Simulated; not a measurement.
# Zr3S2: energy landscapes

This session takes Zr3S2 and sets out to disturb the structure and relax it again.

Method: DFT PBE, scalar-relativistic, plane waves, PAW.

3 further runs of the same task are left out: 1 that didn't finish, 2 set aside as unsound or not needed.

### 1 The structure to begin with

It takes space group R32 (No. 155, trigonal). The conventional cell has a = 5.790 Å, b = 5.790 Å, c = 10.441 Å, α = 90.00°, β = 90.00°, γ = 120.00°. Zr (site symmetry 2) is surrounded by 4 S at 2.60 to 2.61 Å. Around S (site symmetry 3) lie 6 Zr at 2.60 to 2.61 Å.

Coordinates:

```cif
data_structure
_symmetry_space_group_name_H-M 'R32:H'
_symmetry_Int_Tables_number 155
_cell_length_a 5.7904
_cell_length_b 5.7904
_cell_length_c 10.4411
_cell_angle_alpha 90.000
_cell_angle_beta 90.000
_cell_angle_gamma 120.000
_cell_volume 303.18
loop_
_atom_site_label
_atom_site_type_symbol
_atom_site_symmetry_multiplicity
_atom_site_Wyckoff_symbol
_atom_site_fract_x
_atom_site_fract_y
_atom_site_fract_z
_atom_site_occupancy
Zr1 Zr 9 e 0.99544 0.66667 0.16667 1
S1 S 6 c 0.33333 0.66667 0.00144 1
```

It goes back to an entry of the Materials Project, which need not be the stable form.

This cell was relaxed beforehand with the same method: volume 20.21 Å³/atom, gap on the mesh none (metal).

### 2 The reference: the undisturbed cell on the scan's mesh

Input file input.yaml:

```yaml
crystal:
  lattice:
    - [2.8952118356, 1.6715513327, 3.4803742111]
    - [-2.8952118356, 1.6715513327, 3.4803742111]
    - [0.0, -3.3431026653, 3.4803742111]
  atoms:
    - { symbol: Zr, position: [0.1621066362, 0.8378933638, 0.5] }
    - { symbol: Zr, position: [0.5, 0.1621066362, 0.8378933638] }
    - { symbol: Zr, position: [0.8378933638, 0.5, 0.1621066362] }
    - { symbol: S, position: [0.3347765466, 0.3347765466, 0.3347765466] }
    - { symbol: S, position: [0.6652234534, 0.6652234534, 0.6652234534] }
basis:
  ecutwfc: 420
kpoints:
  mp_grid: { grid: [6, 6, 6] }
hamiltonian:
  xc: pbe
scf:
  occupations: { method: gaussian, width: 0.15 }
output:
  forces: true
  stress: true
  eigenvalues: true
```

On the command line:

```bash
dft run input.yaml --threads 2 --pin off --max-ram 5120MiB --backend cpu --events-out ev --progress --plain --runs-dir out
```

Standard output, cut to the lines that bear on the results:

```text
Warning: RAYON_NUM_THREADS=2 ignored (pool sized by the plan → 2); use --threads N
[...]
Pseudopotentials: kind: paw
Pseudopotential: Zr, paw, valence charge 12, recommended cutoff 420 eV (normal), Zr.paw
Pseudopotential: S, paw, valence charge 6, recommended cutoff 420 eV (normal), S.paw
Functional definition: PBE
[...]
Crystal: 5 atoms, lattice volume = 101.060 Å³
Basis set: ecut = 420 eV, 1949 PW (Γ), exchange–correlation on 72×72×72 points (8 copies of the dense FFT grid, shifted against one another)
Bands: 29, of which v1, the nominal top of the filled ones, is band 24 counted from 1 (23 counted from 0)
Symmetry: 6 space group operations
Space group: R32 (ITA 155), of the structure as read, at distance tolerance 4.7e-5 Å
[...]
SCF converged after 7 iterations
Free energy (F): -14361.106668 eV
[...]
E sigma→0 (E₀):  -14361.093289 eV
Entropy (-TS):   -0.026759 eV (-5.352 meV/atom)
Fermi energy:    12.886805 eV
[...]
--- Forces (eV/Å), atoms counted from 1 ---
  atom   1  Zr    -0.01106041     0.00000000    -0.00000000
  atom   2  Zr     0.00553021    -0.00957860     0.00000000
  atom   3  Zr     0.00553021     0.00957860    -0.00000000
  atom   4  S     -0.00000000     0.00000000     0.00196848
  atom   5  S     -0.00000000    -0.00000000    -0.00196848
[...]
--- Stress (GPa, compression-positive) ---
       -0.035626       0.000000      -0.000000
        0.000000      -0.035626       0.000000
       -0.000000       0.000000       0.029846
  P = ⅓ Tr σ = -0.0138 GPa (-0.138 kbar)
--- Band table (eV; the first three rows and the last of 32) ---
[...]
```

It took 1.6 s on 2 threads of AMD EPYC 9R45 (Zen 5), shared host; peak memory 0.42 GiB.

Reference values: F = -14361.1067 eV; pressure -0.01 GPa; largest force 0.011 eV/Å; gap on the mesh none (metal).

### 3 Changed: occupations.method cold, occupations.width 0.3

Changes to input.yaml since step 2:

```diff
@@ -18,6 +18,6 @@
 scf:
-  occupations: { method: gaussian, width: 0.15 }
+  occupations: { method: cold, width: 0.3 }
 output:
   forces: true
+  eigenvalues: true
   stress: true
-  eigenvalues: true
```

On the command line:

```bash
dft run input.yaml --threads 2 --pin off --max-ram 5120MiB --backend cpu --events-out ev --progress --plain --runs-dir out
```

Standard output, cut to the lines that bear on the results:

```text
Warning: RAYON_NUM_THREADS=2 ignored (pool sized by the plan → 2); use --threads N
[...]
[... 4 set-up lines as earlier in the session ...]
[...]
Crystal: 5 atoms, lattice volume = 101.060 Å³
[...]
  atom   2  Zr     0.00750208    -0.01299398     0.00000000
  atom   3  Zr     0.00750208     0.01299398    -0.00000000
  atom   4  S     -0.00000000     0.00000000     0.02765325
  atom   5  S     -0.00000000    -0.00000000    -0.02765325
[...]
--- Stress (GPa, compression-positive) ---
       -0.169439       0.000000      -0.000000
        0.000000      -0.169439       0.000000
       -0.000000       0.000000       0.009102
  P = ⅓ Tr σ = -0.1099 GPa (-1.099 kbar)
--- Band table (eV; the first three rows and the last of 32) ---
[...]
```

Wall time 1.7 s (2 threads of AMD EPYC 9R45 (Zen 5), shared host); peak memory 0.42 GiB.

```tsv
run	ending	energy change	pressure (GPa)	gap (eV)	force (eV/Å)	cycles	time
step 2	converged	0	0.0	0.00	0.01	7	1.6 s
variant	converged	-0.2 meV/atom (σ→0)	-0.1	0.00	0.03	7	1.7 s
```

Changing the smearing leaves the energy as it was (-0.2 meV/atom).

### 4 The disturbance

Cell sheared at random, sigma 0.06, atoms nudged by 0.01 Å. Displacements in the unstrained cell, with the mean shift removed:

```tsv
atom	ux (Å)	uy (Å)	uz (Å)
Zr1	0.001	-0.008	-0.005
Zr2	-0.003	0.022	0.002
Zr3	-0.027	-0.001	0.021
S4	0.006	-0.007	0.002
S5	0.023	-0.007	-0.020
```

Strain (xx, yy, zz, yz, xz, xy; engineering shear): (0.0227, -0.0050, -0.0177, 0.1521, -0.1380, 0.1100).

### 5 The disturbed cell, one point

Input file input.yaml:

```yaml
crystal:
  lattice:
    - [2.8125650952, 2.0871104728, 3.3460364557]
    - [-3.1091078827, 1.7687240723, 3.7456352677]
    - [-0.4240021048, -3.0618896508, 3.1645206452]
  atoms:
    - { symbol: Zr, position: [0.1610176053, 0.8365513308, 0.5010345844] }
    - { symbol: Zr, position: [0.5019221747, 0.1649247611, 0.8337777617] }
    - { symbol: Zr, position: [0.8352140962, 0.5065636314, 0.1642564092] }
    - { symbol: S, position: [0.3352942036, 0.3332274769, 0.3362520793] }
    - { symbol: S, position: [0.6665519201, 0.6587327997, 0.6646791655] }
basis:
  ecutwfc: 420
kpoints:
  mp_grid: { grid: [6, 6, 6] }
hamiltonian:
  xc: pbe
scf:
  occupations: { method: gaussian, width: 0.15 }
output:
  forces: true
  stress: true
  eigenvalues: true
```

On the command line:

```bash
dft run input.yaml --threads 2 --pin off --max-ram 5120MiB --backend cpu --events-out ev --progress --plain --runs-dir out
```

Standard output, cut to the lines that bear on the results:

```text
Warning: RAYON_NUM_THREADS=2 ignored (pool sized by the plan → 2); use --threads N
[...]
[... 4 set-up lines as earlier in the session ...]
[...]
Crystal: 5 atoms, lattice volume = 99.582 Å³
[...]
  atom   2  Zr     1.80424101    -2.15114853     2.70998605
  atom   3  Zr     0.55345269    -2.39477345     1.30919988
  atom   4  S     -1.06323300     2.30902905    -1.70976150
  atom   5  S     -0.44902470     2.07697731    -1.28540227
[...]
--- Stress (GPa, compression-positive) ---
        4.186382      -6.729493      11.226946
       -6.729493       8.813248     -14.685898
       11.226945     -14.685898      10.153635
  P = ⅓ Tr σ = 7.7178 GPa (77.178 kbar)
--- Band table (eV; the first three rows and the last of 112) ---
[...]
```

It took 5.2 s on 2 threads of AMD EPYC 9R45 (Zen 5), shared host; peak memory 0.56 GiB.

[end of part 1 of 3]
